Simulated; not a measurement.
# Nb₂O₅: a line through an energy map, part 2 of 2

One line of a two-coordinate grid on Nb₂O₅ (C2/m, No. 12; 7 atoms in the cell): amplitude of mode 12 (294 cm⁻¹) is varied, at amplitude of mode 4 (122 cm⁻¹) = −0.040 Å.

DFT PBE, scalar-relativistic, plane waves, PAW.

**6. Grid point (−0.040 Å, −0.028 Å)**

input.yaml

```yaml
crystal:
  lattice:
    - [6.4872092579, -1.9221783285, 0.0107157237]
    - [6.4872092579, 1.9221783285, 0.0107157237]
    - [-0.0520718738, 0.0, 4.0283885796]
  atoms:
    - { symbol: Nb, position: [0.853714506, 0.853714506, 0.9222104044] }
    - { symbol: Nb, position: [0.1458237846, 0.1458237846, 0.0776274938] }
    - { symbol: O, position: [0.8531034674, 0.8531034674, 0.4822812381] }
    - { symbol: O, position: [0.1470884518, 0.1470884518, 0.5179736498] }
    - { symbol: O, position: [0.0005580232, 0.0005580232, -0.0066935004] }
    - { symbol: O, position: [0.6860800207, 0.6860800207, 0.0156682296] }
    - { symbol: O, position: [0.3158511891, 0.3158511891, 0.9917117096] }
basis:
  ecutwfc: 520.0
kpoints:
  mp_grid: { grid: [8, 8, 8] }
hamiltonian:
  xc: pbe
  pseudopotentials: { kind: paw, paw: { folder: soft_1 } }
scf:
  occupations: { method: gaussian, width: 0.05 }
output:
  forces: true
  stress: true
  eigenvalues: true
```

Started as:

```
$ dft run input.yaml --threads 4 --pin off --max-ram 8192MiB --backend cpu --events-out ev --progress --plain --runs-dir out
```

Standard output, cut to the lines that bear on the results:

```text
Warning: RAYON_NUM_THREADS=4 ignored (pool sized by the plan → 4); use --threads N
[...]
Pseudopotentials: kind: paw
Pseudopotential: Nb, paw, valence charge 13, recommended cutoff 420 eV (normal), <dir>
Pseudopotential: O, paw, valence charge 6, recommended cutoff 420 eV (normal), <dir>
Functional definition: PBE
[...]
Crystal: 7 atoms, lattice volume = 100.467 Å³
Basis set: ecut = 520 eV, 2717 PW (Γ), exchange–correlation on 108×108×60 points (8 copies of the dense FFT grid, shifted against one another)
Bands: 35, of which v1, the nominal top of the filled ones, is band 28 counted from 1 (27 counted from 0)
Symmetry: 2 space group operations
Space group: Cm (ITA 8), of the structure as read, at distance tolerance 4.6e-5 Å
k-points: 150 of 512 (time reversal used)
[...]
SCF iter   1: F=—  HF=-11949.880938 eV  |F-HF|=—  |Δ(HF+E_count)|=         —  Δρ=9.59e-2  dr2=9.54e0  ethr=3.10e-3  ⟨swp⟩=6.0  Hψ=20795  notcnv=0
[...]
SCF iter  12: F=-11948.119360 eV  HF=-11948.119360 eV  |F-HF|=5.33e-9  |Δ(HF+E_count)|=   1.47e-7  Δρ=5.75e-6  dr2=3.32e-8  ethr=1.79e-10  ⟨swp⟩=6.5  Hψ=17719  notcnv=0
[...]
SCF converged after 12 iterations
Free energy (F): -11948.119360 eV
[...]
E sigma→0 (E₀):  -11948.119360 eV
Fermi energy:    7.171273 eV
[...]
--- Forces (eV/Å), atoms counted from 1 ---
  atom   1  Nb     0.08881601    -0.00000000     0.23135207
  atom   2  Nb     0.08922208     0.00000000    -0.21129250
  atom   3  O     -0.01101034    -0.00000000     0.02525447
  atom   4  O      0.00580230     0.00000000    -0.03517065
  atom   5  O     -0.03834262    -0.00000000     0.14394646
  atom   6  O     -0.07679748     0.00000000    -0.10623626
  atom   7  O     -0.05769961     0.00000000    -0.04777630
[...]
--- Stress (GPa, compression-positive) ---
       -1.251633       0.000000      -0.082303
        0.000000      -0.629756       0.000000
       -0.082303       0.000000       0.875337
  P = ⅓ Tr σ = -0.3354 GPa (-3.354 kbar)
--- Band table (eV; the first three rows and the last of 150) ---
[...]
```

Run time: 14 s. Hardware: 4 threads of Arm Neoverse V2, shared host; peak memory 0.79 GiB.

On the map this point reads 15 meV.

**7. Point (−0.040 Å, 0.000 Å)**

input.yaml

```yaml
crystal:
  lattice:
    - [6.4872092579, -1.9221783285, 0.0107157237]
    - [6.4872092579, 1.9221783285, 0.0107157237]
    - [-0.0520718738, 0.0, 4.0283885796]
  atoms:
    - { symbol: Nb, position: [0.8539453607, 0.8539453607, 0.9222914553] }
    - { symbol: Nb, position: [0.1460546393, 0.1460546393, 0.0777085447] }
    - { symbol: O, position: [0.8530075078, 0.8530075078, 0.4821537941] }
    - { symbol: O, position: [0.1469924922, 0.1469924922, 0.5178462059] }
    - { symbol: O, position: [0.0, 0.0, 0.0] }
    - { symbol: O, position: [0.6851144158, 0.6851144158, 0.01197826] }
    - { symbol: O, position: [0.3148855842, 0.3148855842, 0.98802174] }
basis:
  ecutwfc: 520.0
kpoints:
  mp_grid: { grid: [8, 8, 8] }
hamiltonian:
  xc: pbe
  pseudopotentials: { kind: paw, paw: { folder: soft_1 } }
scf:
  occupations: { method: gaussian, width: 0.05 }
output:
  forces: true
  stress: true
  eigenvalues: true
```

Started as:

```
$ dft run input.yaml --threads 4 --pin off --max-ram 8192MiB --backend cpu --events-out ev --progress --plain --runs-dir out
```

Standard output, cut to the lines that bear on the results:

```text
Warning: RAYON_NUM_THREADS=4 ignored (pool sized by the plan → 4); use --threads N
[...]
[... 4 set-up lines as earlier in the session ...]
[...]
Crystal: 7 atoms, lattice volume = 100.467 Å³
Basis set: ecut = 520 eV, 2717 PW (Γ), exchange–correlation on 108×108×60 points (8 copies of the dense FFT grid, shifted against one another)
Bands: 35, of which v1, the nominal top of the filled ones, is band 28 counted from 1 (27 counted from 0)
Symmetry: 4 space group operations
Space group: C2/m (ITA 12), of the structure as read, at distance tolerance 4.6e-5 Å
k-points: 150 of 512
[...]
SCF iter   1: F=—  HF=-11949.885811 eV  |F-HF|=—  |Δ(HF+E_count)|=         —  Δρ=9.59e-2  dr2=9.54e0  ethr=3.10e-3  ⟨swp⟩=6.0  Hψ=20884  notcnv=0
[...]
SCF iter  11: F=-11948.123695 eV  HF=-11948.123695 eV  |F-HF|=1.12e-8  |Δ(HF+E_count)|=   4.80e-7  Δρ=2.63e-6  dr2=9.05e-9  ethr=1.79e-10  ⟨swp⟩=7.6  Hψ=20686  notcnv=0
[...]
SCF converged after 11 iterations
Free energy (F): -11948.123695 eV
[...]
E sigma→0 (E₀):  -11948.123695 eV
Fermi energy:    7.171214 eV
[...]
--- Forces (eV/Å), atoms counted from 1 ---
  atom   1  Nb    -0.00181438    -0.00000000     0.22083527
  atom   2  Nb     0.00181438     0.00000000    -0.22083527
  atom   3  O     -0.00779975    -0.00000000     0.02879304
  atom   4  O      0.00779975     0.00000000    -0.02879304
  atom   5  O      0.00000000     0.00000000    -0.00000000
  atom   6  O     -0.00684080     0.00000000    -0.02937493
  atom   7  O      0.00684080    -0.00000000     0.02937493
[...]
--- Stress (GPa, compression-positive) ---
       -1.252708       0.000000      -0.073402
        0.000000      -0.620855       0.000000
       -0.073402       0.000000       0.881420
  P = ⅓ Tr σ = -0.3307 GPa (-3.307 kbar)
--- Band table (eV; the first three rows and the last of 150) ---
[...]
```

Wall time 8.6 s (4 threads of Arm Neoverse V2, shared host); peak memory 0.81 GiB.

On the map this point reads 11 meV.

**8. What came out**

What follows sums up all 2 parts.

| amplitude of mode 12 (294 cm⁻¹), largest displacement (Å) | step | energy (meV) | slope (meV per Å) | pressure (GPa) | band gap on the k-mesh (eV) | largest force on an atom (eV/Å) |
| --- | --- | --- | --- | --- | --- | --- |
| −0.140 | – | 120 | −1561 | −0.442 | 2.300 | 0.75 |
| −0.112 | 3 | 80 | −1245 | −0.403 | 2.319 | 0.60 |
| −0.084 | 4 | 50 | −932 | −0.372 | 2.333 | 0.45 |
| −0.056 | 5 | 28 | −620 | −0.349 | 2.343 | 0.30 |
| −0.028 | 6 | 15 | −310 | −0.335 | 2.350 | 0.25 |
| 0.000 | 7 | 11 | 0 | −0.331 | 2.352 | 0.22 |
| 0.028 | – | 15 | 310 | −0.335 | 2.350 | 0.25 |
| 0.056 | – | 28 | 620 | −0.349 | 2.343 | 0.30 |
| 0.084 | – | 50 | 932 | −0.372 | 2.333 | 0.45 |
| 0.112 | – | 80 | 1245 | −0.403 | 2.319 | 0.60 |
| 0.140 | – | 120 | 1561 | −0.442 | 2.300 | 0.75 |

Energies count from the relaxed high-symmetry cell. Rows without a step come from runs not printed here or follow by symmetry. Slopes come from the forces (and the stress, where the cell changes), not from differences of energies.

The lowest point of the line is at 0.000 Å, 11 meV from the zero. Energies and slopes round the minimum, fitted together, put the minimum at 0.0000 Å, with a curvature of about 11000 meV per Å². The highest point computed, at −0.140 Å, lies 109 meV above the lowest. This is one cut through a surface in two coordinates; the map's lowest point lies off it.

The gaps are Kohn-Sham values of a semilocal functional, not quasiparticle or optical gaps. Such gaps usually fall short of the measured ones.
